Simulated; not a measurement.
# Ti: a test of stability by relaxation, part 2 of 2

This session takes Ti and sets out to disturb the structure and relax it again.

DFT PBE, scalar-relativistic, plane waves, PAW. Earlier steps stand in the parts before.

## Step 9: Relaxing from there

input.yaml

```yaml
crystal:
  lattice:
    - [-1.4692290306, -2.544779329, 4.6506340145]
    - [-1.4692290306, -2.544779329, -4.6506340145]
    - [5.8769161224, 0.0, 0.0]
  atoms:
    - { symbol: Ti, position: [0.2989293497, 0.0408803582, 0.8595088715] }
    - { symbol: Ti, position: [0.2989293497, 0.0408803582, 0.3595088715] }
    - { symbol: Ti, position: [0.7989293497, 0.5408803582, 0.8595088715] }
    - { symbol: Ti, position: [0.7989293497, 0.5408803582, 0.3595088715] }
    - { symbol: Ti, position: [0.7155960164, 0.9575470249, 0.1928422049] }
    - { symbol: Ti, position: [0.7155960164, 0.9575470249, 0.6928422049] }
    - { symbol: Ti, position: [0.1574945518, 0.4638374923, -0.0165621008] }
    - { symbol: Ti, position: [0.2155960164, 0.4575470249, 0.6928422049] }
basis:
  ecutwfc: 420
kpoints:
  mp_grid: { grid: [8, 8, 8] }
hamiltonian:
  xc: pbe
scf:
  occupations: { method: gaussian, width: 0.15 }
output:
  forces: true
  stress: true
  eigenvalues: true
relax:
  adjacent_minimum: "off"
  f_tol: 0.01
  max_steps: 80
  cell: { stress_tol: 0.1 }
```

Command:

```bash
> dft run input.yaml --threads 2 --pin off --max-ram 5120MiB --backend cpu --events-out ev --progress --plain --runs-dir out
```

Standard output:

```text
Warning: RAYON_NUM_THREADS=2 ignored (pool sized by the plan → 2); use --threads N
Engine: dft, aarch64-unknown-linux-gnu
Pseudopotentials: kind: paw
Pseudopotential: Ti, paw, valence charge 12, recommended cutoff 420 eV (normal), Ti.paw
Functional definition: PBE
  parameter kappa = 0.804
  parameter beta = 0.06672455060314922
  exchange = pbe_x(kappa = kappa, mu = beta*pi^2/3)
  correlation = pbe_c(beta = beta)
Crystal: 8 atoms, lattice volume = 139.105 Å³
Basis set: ecut = 420 eV, 2723 PW (Γ), exchange–correlation on 80×80×80 points (8 copies of the dense FFT grid, shifted against one another)
Bands: 58, of which v1, the nominal top of the filled ones, is band 48 counted from 1 (47 counted from 0)
Symmetry: 1 space group operations
Space group: P1 (ITA 1), of the structure as read, at distance tolerance 5.2e-5 Å
k-points: 260 of 512 (time reversal used)
Non-local potential: Ti, projectors of the file, l = 0: 3, l = 1: 2, l = 2: 3, l = 3: 1
PAW form: soft (Blöchl's): semilocal exchange-correlation on the pseudo side does not see the compensation charge
PAW one-centre angular grid: Ti, 590 points (default); XC on 64 Gauss nodes
Initial density: superposition of atomic densities (neutral atoms: chi_scale 0, normalization atom), corrected by the library's trained network
Initial wavefunctions: pseudopotential atomic-orbital guess
Functional: x = pbe(κ = 0.804, μ = 0.2195149727645171), c = pbe(β = 0.06672455060314922)
SCF iter   1: F=—  HF=-19993.339923 eV  |F-HF|=—  |Δ(HF+E_count)|=         —  Δρ=2.22e-2  dr2=1.28e0  ethr=1.77e-3  ⟨swp⟩=6.7  Hψ=61572  notcnv=0
preconditioner: auto → Kerker (q_TF=auto, 2.565 Å⁻¹)  [metal: Δε(μ)=0.000 eV  Ē_g=2.411 eV  σ=0.150 eV  W_gap=0.00  n_scr=44 (ndim 8)  ℏωp=17.8 eV  f_vac=0.000  D(μ)=10.84/eV (n_scr^D=124)]
SCF iter   2: F=—  HF=-19993.225333 eV  |F-HF|=—  |Δ(HF+E_count)|=   1.15e-1  Δρ=8.90e-3  dr2=1.93e-1  ethr=1.33e-3  ⟨swp⟩=2.0  Hψ=20614  notcnv=0  defer=171
SCF iter   3: F=—  HF=-19993.203975 eV  |F-HF|=—  |Δ(HF+E_count)|=   2.14e-2  Δρ=2.54e-3  dr2=1.36e-2  ethr=2.01e-4  ⟨swp⟩=2.0  Hψ=18240  notcnv=0  defer=171
SCF iter   4: F=—  HF=-19993.202811 eV  |F-HF|=—  |Δ(HF+E_count)|=   1.16e-3  Δρ=1.10e-3  dr2=1.76e-3  ethr=1.42e-5  ⟨swp⟩=2.0  Hψ=19011  notcnv=0  defer=171
SCF iter   5: F=—  HF=-19993.202683 eV  |F-HF|=—  |Δ(HF+E_count)|=   1.29e-4  Δρ=2.47e-4  dr2=1.14e-4  ethr=1.83e-6  ⟨swp⟩=2.0  Hψ=25129  notcnv=0  defer=171
SCF iter   6: F=—  HF=-19993.202673 eV  |F-HF|=—  |Δ(HF+E_count)|=   9.66e-6  Δρ=7.75e-5  dr2=1.40e-5  ethr=1.19e-7  ⟨swp⟩=2.0  Hψ=18485  notcnv=0  defer=171
SCF iter   7: F=—  HF=-19993.202693 eV  |F-HF|=—  |Δ(HF+E_count)|=   1.97e-5  Δρ=2.15e-5  dr2=8.35e-7  ethr=1.46e-8  ⟨swp⟩=2.0  Hψ=18791  notcnv=0  defer=243
SCF iter   8: F=—  HF=-19993.202693 eV  |F-HF|=—  |Δ(HF+E_count)|=   6.41e-8  Δρ=7.38e-6  dr2=1.17e-7  ethr=1.04e-10  ⟨swp⟩=11.0  Hψ=65264  notcnv=0
SCF iter   9: F=-19993.202693 eV  HF=-19993.202693 eV  |F-HF|=3.38e-9  |Δ(HF+E_count)|=   9.74e-9  Δρ=1.97e-6  dr2=7.43e-9  ethr=1.04e-10  ⟨swp⟩=4.0  Hψ=45455  notcnv=0
SCF 1 converged in 9 iterations: F = -19993.202693 eV  dr2 = 7.43e-9
relax step   1: F+E_penalty+E_count = -19993.20269251 eV  Δ(F+E_penalty+E_count) = +0.000e0 eV  max|allowed force component| = 7.823e0 eV/Å  Δτ_max = 0.0000 Å  P = +6.670 GPa  Ω = 139.105 Å³  (9 SCF iters, dr2 threshold 1.00e-7 eV, accepted)
Crystal: 8 atoms, lattice volume = 138.265 Å³
Basis set: ecut = 420 eV, 2715 PW (Γ), exchange–correlation on 80×80×80 points (8 copies of the dense FFT grid, shifted against one another)
Initial density: handed on by an earlier stage of this run
Initial wavefunctions: those handed on with the density
SCF iter   1: F=—  HF=-19995.425023 eV  |F-HF|=—  |Δ(HF+E_count)|=         —  Δρ=4.66e-2  dr2=8.03e0  ethr=3.10e-3  ⟨swp⟩=9.2  Hψ=64675  notcnv=0
preconditioner: auto → Kerker (q_TF=auto, 2.567 Å⁻¹)  [metal: Δε(μ)=0.002 eV  Ē_g=2.395 eV  σ=0.150 eV  W_gap=0.01  n_scr=44 (ndim 8)  ℏωp=17.9 eV  f_vac=0.000  D(μ)=9.82/eV (n_scr^D=100)]
SCF iter   2: F=—  HF=-19994.909435 eV  |F-HF|=—  |Δ(HF+E_count)|=   5.16e-1  Δρ=1.84e-2  dr2=1.35e0  ethr=3.10e-3  ⟨swp⟩=2.5  Hψ=19357  notcnv=0  defer=249
SCF iter   3: F=—  HF=-19994.810477 eV  |F-HF|=—  |Δ(HF+E_count)|=   9.90e-2  Δρ=4.21e-3  dr2=3.38e-2  ethr=1.40e-3  ⟨swp⟩=2.1  Hψ=20429  notcnv=0  defer=249
SCF iter   4: F=—  HF=-19994.808766 eV  |F-HF|=—  |Δ(HF+E_count)|=   1.71e-3  Δρ=1.68e-3  dr2=7.34e-3  ethr=3.52e-5  ⟨swp⟩=2.0  Hψ=18928  notcnv=0  defer=248
SCF iter   5: F=—  HF=-19994.808067 eV  |F-HF|=—  |Δ(HF+E_count)|=   7.00e-4  Δρ=5.15e-4  dr2=7.86e-4  ethr=7.65e-6  ⟨swp⟩=1.8  Hψ=15877  notcnv=0  defer=248
SCF iter   6: F=—  HF=-19994.807991 eV  |F-HF|=—  |Δ(HF+E_count)|=   7.60e-5  Δρ=9.55e-5  dr2=2.66e-5  ethr=8.19e-7  ⟨swp⟩=2.0  Hψ=18549  notcnv=0  defer=247
SCF iter   7: F=—  HF=-19994.807987 eV  |F-HF|=—  |Δ(HF+E_count)|=   4.04e-6  Δρ=4.31e-5  dr2=4.43e-6  ethr=2.77e-8  ⟨swp⟩=2.0  Hψ=19173  notcnv=0  defer=246
SCF iter   8: F=—  HF=-19994.807986 eV  |F-HF|=—  |Δ(HF+E_count)|=   5.14e-7  Δρ=2.03e-5  dr2=9.69e-7  ethr=8.33e-10  ⟨swp⟩=10.6  Hψ=63679  notcnv=0
SCF iter   9: F=-19994.807986 eV  HF=-19994.807986 eV  |F-HF|=3.72e-8  |Δ(HF+E_count)|=   8.98e-8  Δρ=5.38e-6  dr2=5.75e-8  ethr=8.33e-10  ⟨swp⟩=4.7  Hψ=48506  notcnv=0
SCF 2 converged in 9 iterations: F = -19994.807986 eV  dr2 = 5.75e-8
relax step   2: F+E_penalty+E_count = -19994.80798588 eV  Δ(F+E_penalty+E_count) = -1.605e0 eV  max|allowed force component| = 4.595e0 eV/Å  Δτ_max = 0.1937 Å  P = +4.051 GPa  Ω = 138.265 Å³  energy of the carried Pulay correction = +1.336e-4 eV  (9 SCF iters, dr2 threshold 8.00e-7 eV, accepted)
Crystal: 8 atoms, lattice volume = 138.637 Å³
Basis set: ecut = 420 eV, 2729 PW (Γ), exchange–correlation on 80×80×80 points (8 copies of the dense FFT grid, shifted against one another)
SCF iter   1: F=—  HF=-19996.279118 eV  |F-HF|=—  |Δ(HF+E_count)|=         —  Δρ=3.92e-2  dr2=5.72e0  ethr=3.10e-3  ⟨swp⟩=9.4  Hψ=55380  notcnv=0
preconditioner: auto → Kerker (q_TF=auto, 2.566 Å⁻¹)  [metal: Δε(μ)=0.001 eV  Ē_g=2.358 eV  σ=0.150 eV  W_gap=0.00  n_scr=42 (ndim 8)  ℏωp=17.8 eV  f_vac=0.000  D(μ)=10.59/eV (n_scr^D=122)]
SCF iter   2: F=—  HF=-19995.938446 eV  |F-HF|=—  |Δ(HF+E_count)|=   3.41e-1  Δρ=1.41e-2  dr2=7.91e-1  ethr=3.10e-3  ⟨swp⟩=2.3  Hψ=19210  notcnv=0  defer=244
SCF iter   3: F=—  HF=-19995.882649 eV  |F-HF|=—  |Δ(HF+E_count)|=   5.58e-2  Δρ=3.47e-3  dr2=2.25e-2  ethr=8.23e-4  ⟨swp⟩=2.0  Hψ=17012  notcnv=0  defer=244
SCF iter   4: F=—  HF=-19995.881454 eV  |F-HF|=—  |Δ(HF+E_count)|=   1.20e-3  Δρ=1.40e-3  dr2=4.81e-3  ethr=2.34e-5  ⟨swp⟩=2.0  Hψ=18768  notcnv=0  defer=244
SCF iter   5: F=—  HF=-19995.880994 eV  |F-HF|=—  |Δ(HF+E_count)|=   4.60e-4  Δρ=4.00e-4  dr2=4.54e-4  ethr=5.02e-6  ⟨swp⟩=1.6  Hψ=15419  notcnv=0  defer=244
SCF iter   6: F=—  HF=-19995.880955 eV  |F-HF|=—  |Δ(HF+E_count)|=   3.88e-5  Δρ=7.36e-5  dr2=1.15e-5  ethr=4.73e-7  ⟨swp⟩=2.0  Hψ=18166  notcnv=0  defer=244
SCF iter   7: F=—  HF=-19995.880953 eV  |F-HF|=—  |Δ(HF+E_count)|=   2.02e-6  Δρ=3.14e-5  dr2=2.51e-6  ethr=1.20e-8  ⟨swp⟩=2.0  Hψ=25755  notcnv=0  defer=244
SCF iter   8: F=-19995.880953 eV  HF=-19995.880953 eV  |F-HF|=3.69e-7  |Δ(HF+E_count)|=   2.77e-7  Δρ=1.34e-5  dr2=4.33e-7  ethr=8.33e-10  ⟨swp⟩=10.1  Hψ=63338  notcnv=0
SCF 3 converged in 8 iterations: F = -19995.880953 eV  dr2 = 4.33e-7
relax step   3: F+E_penalty+E_count = -19995.88095264 eV  Δ(F+E_penalty+E_count) = -1.073e0 eV  max|allowed force component| = 3.499e0 eV/Å  Δτ_max = 0.1945 Å  P = +2.444 GPa  Ω = 138.637 Å³  energy of the carried Pulay correction = +7.432e-5 eV  (8 SCF iters, dr2 threshold 8.00e-7 eV, accepted)
[... 11 lines left out ...]
relax step   4: F+E_penalty+E_count = -19996.67113287 eV  Δ(F+E_penalty+E_count) = -7.902e-1 eV  max|allowed force component| = 2.192e0 eV/Å  Δτ_max = 0.1949 Å  P = +1.131 GPa  Ω = 138.871 Å³  energy of the carried Pulay correction = +3.712e-5 eV  (8 SCF iters, dr2 threshold 8.00e-7 eV, accepted)
[... 11 lines left out ...]
relax step   5: F+E_penalty+E_count = -19997.08373993 eV  Δ(F+E_penalty+E_count) = -4.126e-1 eV  max|allowed force component| = 1.037e0 eV/Å  Δτ_max = 0.1949 Å  P = +0.428 GPa  Ω = 138.863 Å³  energy of the carried Pulay correction = +3.843e-5 eV  (7 SCF iters, dr2 threshold 8.00e-7 eV, accepted)
[... 12 lines left out ...]
relax step   6: F+E_penalty+E_count = -19997.30408181 eV  Δ(F+E_penalty+E_count) = -2.203e-1 eV  max|allowed force component| = 6.021e-1 eV/Å  Δτ_max = 0.2000 Å  P = -0.015 GPa  Ω = 139.345 Å³  energy of the carried Pulay correction = -3.802e-5 eV  (7 SCF iters, dr2 threshold 8.00e-7 eV, accepted)
[... 10 lines left out ...]
relax step   7: F+E_penalty+E_count = -19997.36830047 eV  Δ(F+E_penalty+E_count) = -6.422e-2 eV  max|allowed force component| = 2.329e-1 eV/Å  Δτ_max = 0.1882 Å  P = +0.235 GPa  Ω = 138.901 Å³  energy of the carried Pulay correction = +3.229e-5 eV  (6 SCF iters, dr2 threshold 8.00e-7 eV, accepted)
Crystal: 8 atoms, lattice volume = 139.273 Å³
iter 1 solved again at ethr=2.92e-5 eV; its pass at ethr=3.10e-3 eV (dr2=2.80e-2 eV) is discarded
SCF iter   1: F=—  HF=-19997.383538 eV  |F-HF|=—  |Δ(HF+E_count)|=         —  Δρ=3.24e-3  dr2=2.81e-2  ethr=2.92e-5  ⟨swp⟩=2.0  Hψ=62575  notcnv=0
preconditioner: auto → Kerker (q_TF=auto, 2.564 Å⁻¹)  [metal: Δε(μ)=0.009 eV  Ē_g=2.364 eV  σ=0.150 eV  W_gap=0.03  n_scr=44 (ndim 8)  ℏωp=17.8 eV  f_vac=0.000  D(μ)=8.21/eV (n_scr^D=74)]
SCF iter   2: F=—  HF=-19997.381074 eV  |F-HF|=—  |Δ(HF+E_count)|=   2.46e-3  Δρ=1.43e-3  dr2=5.40e-3  ethr=2.92e-5  ⟨swp⟩=1.0  Hψ=15090  notcnv=0
SCF iter   3: F=—  HF=-19997.380371 eV  |F-HF|=—  |Δ(HF+E_count)|=   7.02e-4  Δρ=3.57e-4  dr2=2.99e-4  ethr=5.63e-6  ⟨swp⟩=2.0  Hψ=18089  notcnv=0
SCF iter   4: F=—  HF=-19997.380316 eV  |F-HF|=—  |Δ(HF+E_count)|=   5.55e-5  Δρ=6.43e-5  dr2=9.28e-6  ethr=3.11e-7  ⟨swp⟩=2.0  Hψ=19333  notcnv=0
iter 5 did not close the SCF: its close was put off for the readings that it lacked (scf_convergence_deferred on its scf_iter line)
SCF iter   5: F=-19997.380315 eV  HF=-19997.380316 eV  |F-HF|=3.00e-7  |Δ(HF+E_count)|=   3.51e-7  Δρ=1.85e-5  dr2=5.40e-7  ethr=9.67e-9  ⟨swp⟩=2.0  Hψ=19014  notcnv=0
SCF iter   6: F=-19997.380316 eV  HF=-19997.380316 eV  |F-HF|=2.80e-8  |Δ(HF+E_count)|=   1.81e-8  Δρ=4.54e-6  dr2=4.55e-8  ethr=5.62e-10  ⟨swp⟩=4.7  Hψ=55954  notcnv=0
SCF 8 converged in 6 iterations: F = -19997.380316 eV  dr2 = 4.55e-8
relax step   8: F+E_penalty+E_count = -19997.38031559 eV  Δ(F+E_penalty+E_count) = -1.202e-2 eV  max|allowed force component| = 5.356e-2 eV/Å  Δτ_max = 0.0426 Å  P = -0.077 GPa  Ω = 139.273 Å³  energy of the carried Pulay correction = -2.664e-5 eV  (6 SCF iters, dr2 threshold 8.00e-7 eV, accepted)
Crystal: 8 atoms, lattice volume = 139.169 Å³
iter 1 solved again at ethr=3.18e-6 eV; its pass at ethr=3.10e-3 eV (dr2=3.05e-3 eV) is discarded
SCF iter   1: F=—  HF=-19997.381510 eV  |F-HF|=—  |Δ(HF+E_count)|=         —  Δρ=9.48e-4  dr2=3.13e-3  ethr=3.18e-6  ⟨swp⟩=2.2  Hψ=59652  notcnv=0
preconditioner: auto → Kerker (q_TF=auto, 2.565 Å⁻¹)  [metal: Δε(μ)=0.014 eV  Ē_g=2.366 eV  σ=0.150 eV  W_gap=0.05  n_scr=44 (ndim 8)  ℏωp=17.8 eV  f_vac=0.000  D(μ)=8.19/eV (n_scr^D=70)]
SCF iter   2: F=—  HF=-19997.381244 eV  |F-HF|=—  |Δ(HF+E_count)|=   2.66e-4  Δρ=4.09e-4  dr2=6.77e-4  ethr=3.18e-6  ⟨swp⟩=1.1  Hψ=15097  notcnv=0
SCF iter   3: F=—  HF=-19997.381148 eV  |F-HF|=—  |Δ(HF+E_count)|=   9.65e-5  Δρ=9.87e-5  dr2=3.51e-5  ethr=7.05e-7  ⟨swp⟩=2.0  Hψ=18832  notcnv=0
SCF iter   4: F=—  HF=-19997.381137 eV  |F-HF|=—  |Δ(HF+E_count)|=   1.05e-5  Δρ=2.29e-5  dr2=1.60e-6  ethr=3.65e-8  ⟨swp⟩=2.0  Hψ=19352  notcnv=0
iter 5 did not close the SCF: its close was put off for the readings that it lacked (scf_convergence_deferred on its scf_iter line)
SCF iter   5: F=-19997.381137 eV  HF=-19997.381137 eV  |F-HF|=4.90e-8  |Δ(HF+E_count)|=   1.55e-7  Δρ=7.04e-6  dr2=8.32e-8  ethr=1.67e-9  ⟨swp⟩=2.0  Hψ=19385  notcnv=0
Step cancelled. What follows is not a result of the run: it is the report of the last solve that finished, which converged after 6 SCF iterations.
Free energy (F): -19997.380316 eV
Harris-Foulkes:  -19997.380316 eV  (|F-HF|=2.80e-8)
Internal energy: -19997.287989 eV  (E = F + TS)
E sigma→0 (E₀):  -19997.334152 eV
Entropy (-TS):   -0.092326 eV (-11.541 meV/atom)
Fermi energy:    13.345184 eV
--- Per-component energies (eV) ---
  E_band       = -1263.341355
  E_kinetic    = 2178.425537
  E_local      = -6513.053501  (includes V_loc(G=0)·N_el)
  E_nonlocal   = 64.246546
  E_hartree    = 2674.487833
  E_xc         = -779.617600
  E_vxc        = -975.327018  (∫ρ·V_xc dr)
  E_paw        = -8380.386636  (= ΣΔE_a)
  E_vpaw       = -1366.608600  (= ΣTr[D̂ρ^β])
  E_aug_tail   = 0.000930  (compensation charges beyond the density's cutoff)
  E_ewald      = -9241.391098
  E_smearing   = -0.092326  (= −TS)
  E_closure    = -0.000000  (closes the sum)
  Σ components = -19997.380316   (vs F -19997.380316, Δ=0.00e0)
--- Forces (eV/Å), atoms counted from 1 ---
  atom   1  Ti    -0.00983141     0.02374651    -0.05356273
  atom   2  Ti    -0.00199740    -0.03415964    -0.00058880
  atom   3  Ti    -0.00918536     0.03402920     0.05006922
  atom   4  Ti    -0.00026888    -0.01660528    -0.00380243
  atom   5  Ti     0.03010690    -0.01010440    -0.01493282
  atom   6  Ti    -0.03624997    -0.02188487    -0.00719664
  atom   7  Ti     0.02842239     0.00019085     0.01595122
  atom   8  Ti    -0.00099550     0.02478762     0.01406331
  max |Σ_I F_I| component: 7.78e-7 eV/Å
--- Stress (GPa, compression-positive) ---
       -0.116592       0.030753      -0.018941
        0.030753      -0.087478      -0.002131
       -0.018941      -0.002131      -0.103054
  P = ⅓ Tr σ = -0.1024 GPa (-1.024 kbar)
--- Band table (eV; the first three rows and the last of 260) ---
  k-point 0: bands = ["-43.4729", "-43.3555", "-43.3357", "-43.3346", "-43.3343", "-43.3314", "-43.3310", "-43.3117", "-20.0762", "-19.9723", "-19.9722", "-19.9719", "-19.9717", "-19.9063", "-19.7840", "-19.7684", "-19.5773", "-19.5462", "-19.5290", "-19.5285", "-19.5266", "-19.5260", "-19.4963", "-19.4957", "-19.4937", "-19.4934", "-19.4393", "-19.4360", "-19.4059", "-19.3678", "-19.3366", "-19.3363", "7.1644", "10.6678", "10.8119", "10.8121", "10.8143", "10.8159", "11.0119", "11.1920", "11.5156", "12.5320", "12.5330", "12.5352", "12.5378", "12.6974", "13.8359", "13.9570", "14.1055", "14.1108", "14.1338", "14.2424", "14.5144", "14.6145", "14.6239", "14.6622", "14.6631", "14.6637"]
  k-point 1: bands = ["-43.4691", "-43.3616", "-43.3348", "-43.3344", "-43.3342", "-43.3313", "-43.3309", "-43.3109", "-20.0676", "-19.9640", "-19.9637", "-19.9631", "-19.9628", "-19.8884", "-19.7888", "-19.7681", "-19.5723", "-19.5477", "-19.5475", "-19.5446", "-19.5443", "-19.5307", "-19.4869", "-19.4865", "-19.4844", "-19.4841", "-19.4567", "-19.4419", "-19.4030", "-19.3715", "-19.3549", "-19.3385", "7.2739", "10.7355", "10.7544", "10.8724", "10.8728", "10.8775", "10.8787", "11.3395", "11.5753", "12.5711", "12.5728", "12.5768", "12.5796", "12.6878", "13.8695", "13.8906", "13.8975", "13.9878", "14.2104", "14.3033", "14.3126", "14.3230", "14.3314", "14.4086", "14.4514", "14.5637"]
  k-point 2: bands = ["-43.4580", "-43.3772", "-43.3348", "-43.3343", "-43.3321", "-43.3312", "-43.3292", "-43.3107", "-20.0425", "-19.9414", "-19.9410", "-19.9400", "-19.9396", "-19.8373", "-19.8367", "-19.7223", "-19.5831", "-19.5823", "-19.5789", "-19.5783", "-19.5578", "-19.5066", "-19.4970", "-19.4763", "-19.4759", "-19.4737", "-19.4734", "-19.4583", "-19.4065", "-19.3947", "-19.3827", "-19.3451", "7.5944", "10.1856", "10.9952", "11.0398", "11.0408", "11.0488", "11.0501", "11.5203", "11.7524", "12.6709", "12.6736", "12.6810", "12.6850", "12.6977", "13.4238", "13.5618", "13.7760", "13.7839", "13.7969", "13.8042", "13.9682", "14.0770", "14.2798", "14.3821", "14.4369", "14.6700"]
  k-point 259: bands = ["-43.3709", "-43.3707", "-43.3678", "-43.3674", "-43.3575", "-43.3545", "-43.3117", "-43.3082", "-19.8099", "-19.8094", "-19.8089", "-19.8081", "-19.8074", "-19.8069", "-19.7763", "-19.7725", "-19.7550", "-19.7515", "-19.6159", "-19.6134", "-19.5419", "-19.5363", "-19.5125", "-19.5070", "-19.5050", "-19.5048", "-19.5018", "-19.5009", "-19.4409", "-19.4407", "-19.4384", "-19.4380", "10.1946", "10.1951", "10.1986", "10.1992", "11.0390", "11.0429", "11.7187", "11.7348", "12.0362", "12.0449", "12.1204", "12.1279", "12.8119", "12.8134", "12.8201", "12.8233", "13.5010", "13.5160", "13.7485", "13.7501", "13.7585", "13.7619", "14.0220", "14.0364", "14.4734", "14.4909"]
End of that report.
Error: SIGTERM received: cancelled by the caller after 5 completed SCF iterations
```

Wall time 22 min (2 threads of Arm Neoverse V1, shared host).

Time ran out before the run ended; nothing from it is used below.

## Step 10: Summary of results

The summary covers parts 1 to 2. Changes of volume or cell count from the first structure of part 1.

| quantity | value |
| --- | --- |
| cost of the disturbance (test of stability by relaxation, step 3) | 0.7 meV/atom |
| end of the relaxation, from the reference (test of stability by relaxation, step 3) | -0.0 meV/atom |
| final space group (test of stability by relaxation, step 3) | P6_3/mmc (tolerance 0.05 Å; reference P6_3/mmc) |
| volume change (test of stability by relaxation, step 3) | +0.05 % |

Test of stability by relaxation, step 3: the relaxation returns to the undisturbed structure, within 1.5 meV/atom: a sign of a true local minimum against this disturbance. Test of stability by relaxation, step 7: one relaxation did not finish, so whether it returns stays open.
